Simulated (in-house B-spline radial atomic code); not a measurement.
**U²⁰⁺: excited configurations**

Wanted: excitation energies of U²⁰⁺ as differences of total energies (ΔSCF).

The numbers are computed with in-house B-spline radial atomic code version 1 (Dirac-Hartree-Fock, average of configuration, Fermi nucleus, basis-set limit), except any that are marked as measured or tabulated.

### 1 The system

```
element       : uranium (Z = 92)
charge        : +20
electrons     : 72
configuration : [Xe] 4f14 5d4
Hamiltonian   : Dirac-Coulomb
nucleus       : Fermi, rms radius 5.857 fm
```

The outer shells:

[Xe] 4f14 5d4
```
[Xe] core
4f [↑↓][↑↓][↑↓][↑↓][↑↓][↑↓][↑↓]
5d [↑ ][↑ ][↑ ][↑ ][  ]
```

The boxes draw the filling by Hund's rule, which heavy ions in jj coupling don't follow; these runs average over all states of the configuration.

Settings of the run:

```ini
Z = 92
electrons = 72.0
configuration = [Xe] 4f14 5d4
hamiltonian = dirac
method = hf
spin_polarised = False
nucleus = fermi
rms_radius = 5.8571
mass_number = 238
atomic_mass = 238.050786936
speed_of_light = 137.035999084
```

The reference is known from an earlier run: -27914.895626 hartree in all. Up to eight levels, counted from the top:

```csv
orbital,occupation,energy (eV),<r> (bohr)
4d5/2,6,-1184.47,0.3594
4f5/2,6,-833.81,0.3467
4f7/2,8,-822.40,0.3518
5s1/2,2,-736.06,0.6493
5p1/2,2,-664.37,0.6683
5p3/2,4,-601.66,0.7286
5d3/2,1.6,-497.99,0.7785
5d5/2,2.4,-487.57,0.7968
```

### 2 [Xe] 4f13 5d4 7s1

The settings differ from step 1 so:

```diff
@@ -2,3 +2,3 @@
 electrons = 72.0
-configuration = [Xe] 4f14 5d4
+configuration = [Xe] 4f13 5d4 7s1
 hamiltonian = dirac
```

Main fields of the result record, rounded:

```text
{
  "status": "converged",
  "scf [iteration, energy, orbital gradient]": [
    [1, -27794.9622917, 3.41],
    [2, -27874.3071449, 1.7],
    [3, -27891.9589221, 0.48],
    [4, -27893.4592244, 0.149],
    [5, -27893.5675279, 0.0571],
    [6, -27893.5928509, 0.0037],
    [7, -27893.5929022, 0.000379],
    [8, -27893.5929027, 1.86e-05],
    [9, -27893.5929027, 4.18e-07]
  ],
  "energy [hartree]": {"total": -27893.5929027, "kinetic": 34123.752385, "nuclear": -70714.9318291, "coulomb": 9141.99770445, "exact_exchange": -444.411163149},
  "breit [hartree]": {"gaunt": 41.94845, "retardation": -4.419646, "frequency_dependence": -1.005274},
  "qed [hartree]": {"self_energy": 33.8853, "uehling": -8.441194, "wichmann_kroll": 0.449675},
  "total_with_corrections [hartree]": -27831.1388413,
  "orbitals [hartree, bohr; first row names the columns]": [
    ["name", "occ", "eps", "<r>"],
    ["1s1/2", 2.0, -4296.7555, 0.013658],
    ["2s1/2", 2.0, -823.81691, 0.056527],
    ["2p1/2", 2.0, -794.05441, 0.045832],
    ["2p3/2", 4.0, -653.25008, 0.056018],
    ["3s1/2", 2.0, -224.1177, 0.14696],
    ["3p1/2", 2.0, -210.62631, 0.13819],
    ["3p3/2", 4.0, -177.80476, 0.15639],
    ["3d3/2", 4.0, -156.53702, 0.13508],
    ["3d5/2", 6.0, -149.92838, 0.14046],
    ["4s1/2", 2.0, -71.229095, 0.31818],
    ["4p1/2", 2.0, -65.088494, 0.31652],
    ["4p3/2", 4.0, -56.305981, 0.35054],
    ["4d3/2", 4.0, -46.465814, 0.34701],
    ["4d5/2", 6.0, -44.826264, 0.35729],
    ["5s1/2", 2.0, -27.89415, 0.64219],
    ["5p1/2", 2.0, -25.22452, 0.66023],
    ["5p3/2", 4.0, -22.843416, 0.71894],
    ["4f5/2", 5.5714, -32.032535, 0.34298],
    ["4f7/2", 7.4286, -31.605156, 0.34789],
    ["5d3/2", 1.6, -18.978933, 0.76484],
    ["5d5/2", 2.4, -18.577589, 0.78257],
    ["7s1/2", 1.0, -8.8353363, 1.808]
  ],
  "sum_r [bohr^k]": {"-1": 768.7895, "1": 24.12415, "2": 15.23361},
  "energy_minus_base [hartree]": 21.3027238,
  "energy_minus_base_with_corrections [hartree]": 21.3195322
}
```

It took 2.1 s on 1 thread, shared host.

energy_minus_base is the energy less that of the reference run.

Radial density 4πr²n(r) and radial functions P(r) = rR(r):

```csv
r (bohr),4πr²n,4f7/2,5d5/2,7s1/2
0.00156,40.08,0.0000,0.0001,0.0824
0.00241,65.46,0.0000,0.0002,0.1026
0.00373,98.24,0.0000,0.0007,0.1196
0.00578,129.6,0.0000,0.0024,0.1235
0.00895,142.7,0.0002,0.0080,0.0979
0.0139,130.9,0.0011,0.0250,0.0245
0.0215,128.8,0.0053,0.0712,-0.0916
0.0332,166.2,0.0231,0.1792,-0.1834
0.0515,168.9,0.0906,0.3731,-0.1120
0.0797,144.3,0.2978,0.5511,0.1534
0.123,171.8,0.7674,0.3746,0.2323
0.191,108.1,1.4489,-0.3686,-0.2011
0.296,121.4,1.7780,-0.7661,-0.2467
0.459,57.61,1.2573,0.2755,0.4523
0.710,28.01,0.4303,1.3433,-0.0773
1.10,5.070,0.0517,0.7974,-0.5260
1.70,0.8344,0.0013,0.1055,0.8838
2.64,0.2029,0.0000,0.0017,0.4504
4.09,0.0002101,0.0000,0.0000,0.0145
6.33,3.288e-10,0.0000,0.0000,0.0000
```

Clear maxima of the radial density (full grid of the record): 0.0089, 0.041, 0.12, 0.30, 1.7 bohr.

### 3 Configuration [Xe] 4f13 5d4 5f1

The settings differ from step 2 so:

```diff
@@ -2,3 +2,3 @@
 electrons = 72.0
-configuration = [Xe] 4f13 5d4 7s1
+configuration = [Xe] 4f13 5d4 5f1
 hamiltonian = dirac
```

Results of the run:

```text
{
  "status": "converged",
  "scf [iteration, energy, orbital gradient]": [
    [1, -27802.369743, 3.38],
    [2, -27877.3040176, 1.71],
    [3, -27896.6119721, 0.462],
    [4, -27898.2078039, 0.136],
    [5, -27898.3129853, 0.0578],
    [6, -27898.3400997, 0.00387],
    [7, -27898.3401468, 0.000253],
    [8, -27898.340147, 1.92e-05],
    [9, -27898.340147, 4.39e-07]
  ],
  "energy [hartree]": {"total": -27898.340147, "kinetic": 34126.4337924, "nuclear": -70758.0810264, "coulomb": 9178.14468674, "exact_exchange": -444.837599699},
  "breit [hartree]": {"gaunt": 41.94093, "retardation": -4.41887, "frequency_dependence": -1.005211},
  "qed [hartree]": {"self_energy": 33.87748, "uehling": -8.439335, "wichmann_kroll": 0.449581},
  "total_with_corrections [hartree]": -27835.8988295,
  "orbitals [hartree, bohr; first row names the columns]": [
    ["name", "occ", "eps", "<r>"],
    ["1s1/2", 2.0, -4296.256, 0.013658],
    ["2s1/2", 2.0, -823.28559, 0.056526],
    ["2p1/2", 2.0, -793.53152, 0.045831],
    ["2p3/2", 4.0, -652.72113, 0.056016],
    ["3s1/2", 2.0, -223.56642, 0.14696],
    ["3p1/2", 2.0, -210.07907, 0.13819],
    ["3p3/2", 4.0, -177.25857, 0.1564],
    ["3d3/2", 4.0, -155.9925, 0.13508],
    ["3d5/2", 6.0, -149.38353, 0.14047],
    ["4s1/2", 2.0, -70.707327, 0.31829],
    ["4p1/2", 2.0, -64.570893, 0.31662],
    ["4p3/2", 4.0, -55.795283, 0.35068],
    ["4d3/2", 4.0, -45.956342, 0.3472],
    ["4d5/2", 6.0, -44.318628, 0.35751],
    ["5s1/2", 2.0, -27.447665, 0.64415],
    ["5p1/2", 2.0, -24.794565, 0.66243],
    ["5p3/2", 4.0, -22.434736, 0.72186],
    ["4f5/2", 5.5714, -31.525064, 0.34332],
    ["4f7/2", 7.4286, -31.098629, 0.34824],
    ["5d3/2", 1.6, -18.599874, 0.76948],
    ["5d5/2", 2.4, -18.20453, 0.78755],
    ["5f5/2", 0.42857, -13.642805, 0.89051],
    ["5f7/2", 0.57143, -13.566307, 0.89811]
  ],
  "sum_r [bohr^k]": {"-1": 769.2585, "1": 23.25808, "2": 12.59087},
  "energy_minus_base [hartree]": 16.5554795,
  "energy_minus_base_with_corrections [hartree]": 16.5595439
}
```

It took 1.9 s on 1 thread, shared host.

### 4 Run with [Kr] 4d9 4f14 5s2 5p6 5d4 6g1

The settings differ from step 3 so:

```diff
@@ -2,3 +2,3 @@
 electrons = 72.0
-configuration = [Xe] 4f13 5d4 5f1
+configuration = [Kr] 4d9 4f14 5s2 5p6 5d4 6g1
 hamiltonian = dirac
```

Results of the run:

```text
{
  "status": "converged",
  "scf [iteration, energy, orbital gradient]": [
    [1, -27774.6314015, 3.25],
    [2, -27856.9873278, 1.88],
    [3, -27875.9108814, 0.491],
    [4, -27877.5134599, 0.153],
    [5, -27877.6282755, 0.063],
    [6, -27877.6553433, 0.00462],
    [7, -27877.65539, 0.000463],
    [8, -27877.6553908, 2.42e-05],
    [9, -27877.6553908, 5.06e-07]
  ],
  "energy [hartree]": {"total": -27877.6553908, "kinetic": 34104.4012717, "nuclear": -70679.0857807, "coulomb": 9140.4059288, "exact_exchange": -443.376810636},
  "breit [hartree]": {"gaunt": 41.88878, "retardation": -4.410457, "frequency_dependence": -1.005142},
  "qed [hartree]": {"self_energy": 33.87832, "uehling": -8.43994, "wichmann_kroll": 0.4496129},
  "total_with_corrections [hartree]": -27815.2574691,
  "orbitals [hartree, bohr; first row names the columns]": [
    ["name", "occ", "eps", "<r>"],
    ["1s1/2", 2.0, -4297.1265, 0.013658],
    ["2s1/2", 2.0, -824.0719, 0.05652],
    ["2p1/2", 2.0, -794.34351, 0.045825],
    ["2p3/2", 4.0, -653.50355, 0.056007],
    ["3s1/2", 2.0, -224.10525, 0.14692],
    ["3p1/2", 2.0, -210.63695, 0.13815],
    ["3p3/2", 4.0, -177.79127, 0.15635],
    ["3d3/2", 4.0, -156.55777, 0.13517],
    ["3d5/2", 6.0, -149.93876, 0.14057],
    ["4s1/2", 2.0, -71.129815, 0.31824],
    ["4p1/2", 2.0, -64.972903, 0.31656],
    ["4p3/2", 4.0, -56.198637, 0.35065],
    ["4d3/2", 3.6, -46.46606, 0.34676],
    ["4d5/2", 5.4, -44.829908, 0.35701],
    ["4f5/2", 6.0, -31.935705, 0.3433],
    ["4f7/2", 8.0, -31.509418, 0.34821],
    ["5s1/2", 2.0, -27.861467, 0.64272],
    ["5p1/2", 2.0, -25.199492, 0.6606],
    ["5p3/2", 4.0, -22.821301, 0.7193],
    ["5d3/2", 1.6, -18.958087, 0.76572],
    ["5d5/2", 2.4, -18.55725, 0.78351],
    ["6g7/2", 0.44444, -6.6904695, 1.8304],
    ["6g9/2", 0.55556, -6.6873279, 1.8323]
  ],
  "sum_r [bohr^k]": {"-1": 768.3999, "1": 24.15042, "2": 15.46953},
  "energy_minus_base [hartree]": 37.2402357,
  "energy_minus_base_with_corrections [hartree]": 37.2009043
}
```

Wall time 2.3 s (1 thread, shared host).

### 5 [Kr] 4d10 4f14 5s2 5p5 5d4 6d1

The settings differ from step 4 so:

```diff
@@ -2,3 +2,3 @@
 electrons = 72.0
-configuration = [Kr] 4d9 4f14 5s2 5p6 5d4 6g1
+configuration = [Kr] 4d10 4f14 5s2 5p5 5d4 6d1
 hamiltonian = dirac
```

Results of the run:

```text
{
  "status": "converged",
  "scf [iteration, energy, orbital gradient]": [
    [1, -27806.3169676, 3.35],
    [2, -27882.1243747, 1.98],
    [3, -27900.8494246, 0.525],
    [4, -27902.3384544, 0.148],
    [5, -27902.4364887, 0.0645],
    [6, -27902.4615615, 0.00387],
    [7, -27902.4616188, 0.000352],
    [8, -27902.4616191, 2.07e-05],
    [9, -27902.4616191, 5.39e-07]
  ],
  "energy [hartree]": {"total": -27902.4616191, "kinetic": 34125.6888207, "nuclear": -70783.0635307, "coulomb": 9201.25027592, "exact_exchange": -446.337185092},
  "breit [hartree]": {"gaunt": 41.90971, "retardation": -4.413329, "frequency_dependence": -1.003042},
  "qed [hartree]": {"self_energy": 33.86897, "uehling": -8.438267, "wichmann_kroll": 0.4495159},
  "total_with_corrections [hartree]": -27840.0513307,
  "orbitals [hartree, bohr; first row names the columns]": [
    ["name", "occ", "eps", "<r>"],
    ["1s1/2", 2.0, -4295.9421, 0.013658],
    ["2s1/2", 2.0, -822.84963, 0.056523],
    ["2p1/2", 2.0, -793.11653, 0.045828],
    ["2p3/2", 4.0, -652.28308, 0.056013],
    ["3s1/2", 2.0, -223.04066, 0.14697],
    ["3p1/2", 2.0, -209.55603, 0.13821],
    ["3p3/2", 4.0, -176.73779, 0.15644],
    ["3d3/2", 4.0, -155.48609, 0.1351],
    ["3d5/2", 6.0, -148.87511, 0.1405],
    ["4s1/2", 2.0, -70.36817, 0.31903],
    ["4p1/2", 2.0, -64.235196, 0.31774],
    ["4p3/2", 4.0, -55.518416, 0.35224],
    ["4d3/2", 4.0, -45.707189, 0.34857],
    ["4d5/2", 6.0, -44.085351, 0.35902],
    ["4f5/2", 6.0, -31.201389, 0.34609],
    ["4f7/2", 8.0, -30.781329, 0.35115],
    ["5s1/2", 2.0, -27.389263, 0.64634],
    ["5p1/2", 1.6667, -24.82878, 0.66459],
    ["5p3/2", 3.3333, -22.500155, 0.72368],
    ["5d3/2", 1.6, -18.637684, 0.77159],
    ["5d5/2", 2.4, -18.245156, 0.7893],
    ["6d3/2", 0.4, -10.502721, 1.4046],
    ["6d5/2", 0.6, -10.349769, 1.4269]
  ],
  "sum_r [bohr^k]": {"-1": 769.53, "1": 23.5116, "2": 13.59359},
  "energy_minus_base [hartree]": 12.4340074,
  "energy_minus_base_with_corrections [hartree]": 12.4070428
}
```

Run time: 2 s. Hardware: 1 thread, shared host.

### 6 [Kr] 4d10 4f14 5s2 5p5 5d4 6s1

The settings differ from step 5 so:

```diff
@@ -2,3 +2,3 @@
 electrons = 72.0
-configuration = [Kr] 4d10 4f14 5s2 5p5 5d4 6d1
+configuration = [Kr] 4d10 4f14 5s2 5p5 5d4 6s1
 hamiltonian = dirac
```

Results of the run:

```text
{
  "status": "converged",
  "scf [iteration, energy, orbital gradient]": [
    [1, -27809.9843186, 3.33],
    [2, -27885.2818623, 1.98],
    [3, -27904.399021, 0.523],
    [4, -27905.8981829, 0.147],
    [5, -27905.9942864, 0.0639],
    [6, -27906.0195464, 0.00378],
    [7, -27906.0195984, 0.000315],
    [8, -27906.0195987, 1.86e-05],
    [9, -27906.0195987, 5.17e-07]
  ],
  "energy [hartree]": {"total": -27906.0195987, "kinetic": 34132.2738033, "nuclear": -70802.58113, "coulomb": 9210.75474935, "exact_exchange": -446.467021384},
  "breit [hartree]": {"gaunt": 41.91667, "retardation": -4.413861, "frequency_dependence": -1.002749},
  "qed [hartree]": {"self_energy": 33.88231, "uehling": -8.441676, "wichmann_kroll": 0.4496871},
  "total_with_corrections [hartree]": -27843.5924826,
  "orbitals [hartree, bohr; first row names the columns]": [
    ["name", "occ", "eps", "<r>"],
    ["1s1/2", 2.0, -4295.7823, 0.013658],
    ["2s1/2", 2.0, -822.71686, 0.056523],
    ["2p1/2", 2.0, -792.9756, 0.045828],
    ["2p3/2", 4.0, -652.145, 0.056013],
    ["3s1/2", 2.0, -222.91186, 0.14697],
    ["3p1/2", 2.0, -209.4212, 0.13821],
    ["3p3/2", 4.0, -176.60268, 0.15643],
    ["3d3/2", 4.0, -155.34976, 0.13511],
    ["3d5/2", 6.0, -148.73868, 0.1405],
    ["4s1/2", 2.0, -70.243751, 0.31899],
    ["4p1/2", 2.0, -64.10173, 0.31775],
    ["4p3/2", 4.0, -55.386243, 0.35227],
    ["4d3/2", 4.0, -45.57146, 0.34862],
    ["4d5/2", 6.0, -43.949931, 0.35907],
    ["4f5/2", 6.0, -31.066638, 0.34614],
    ["4f7/2", 8.0, -30.646671, 0.35121],
    ["5s1/2", 2.0, -27.28564, 0.64639],
    ["5p1/2", 1.6667, -24.708539, 0.66528],
    ["5p3/2", 3.3333, -22.386159, 0.72511],
    ["5d3/2", 1.6, -18.522516, 0.77431],
    ["5d5/2", 2.4, -18.132198, 0.79225],
    ["6s1/2", 1.0, -13.973825, 1.1552]
  ],
  "sum_r [bohr^k]": {"-1": 769.7422, "1": 23.26765, "2": 12.87254},
  "energy_minus_base [hartree]": 8.87602782,
  "energy_minus_base_with_corrections [hartree]": 8.86589082
}
```

It took 1.9 s on 1 thread, shared host.

### 7 Energies above the reference

| net move | configuration | energy above the reference (eV) | with Breit, QED, recoil (eV) | largest <r> (bohr) |
| --- | --- | --- | --- | --- |
| 5p → 6s | [Kr] 4d10 4f14 5s2 5p5 5d4 6s1 | 241.53 | 241.25 | 1.16 |
| 5p → 6d | [Kr] 4d10 4f14 5s2 5p5 5d4 6d1 | 338.35 | 337.61 | 1.43 |
| 4f → 5f | [Xe] 4f13 5d4 5f1 | 450.50 | 450.61 | 0.898 |
| 4f → 7s | [Xe] 4f13 5d4 7s1 | 579.68 | 580.13 | 1.81 |
| 4d → 6g | [Kr] 4d9 4f14 5s2 5p6 5d4 6g1 | 1013.36 | 1012.29 | 1.83 |

Quantum defects of the promoted electron, δ = n − ζ/√(−2ε) with ζ = 21 and ε its orbital energy in hartree:

| promotion | δ |
| --- | --- |
| 5p → 6s | 2.028 |
| 5p → 6d | 1.398 |
| 4f → 7s | 2.004 |
| 4d → 6g | 0.258 |

**Reading.** At the bottom stands 5p → 6s (241.53 eV), at the top 4d → 6g (1013.36 eV). 2 of them lie more than 2 % above the ionisation threshold that Koopmans' theorem gives (487.57 eV), where such states can decay by emitting an electron. Of those tabulated, the defect is largest for 6s (2.03) and least for 6g (0.26). Two partly filled shells share a symmetry and can mix in the average, which may lower the energy, for: 5p → 6d; 4f → 5f; 4d → 6g. These are averages over configurations, without correlation, not spectroscopic levels.
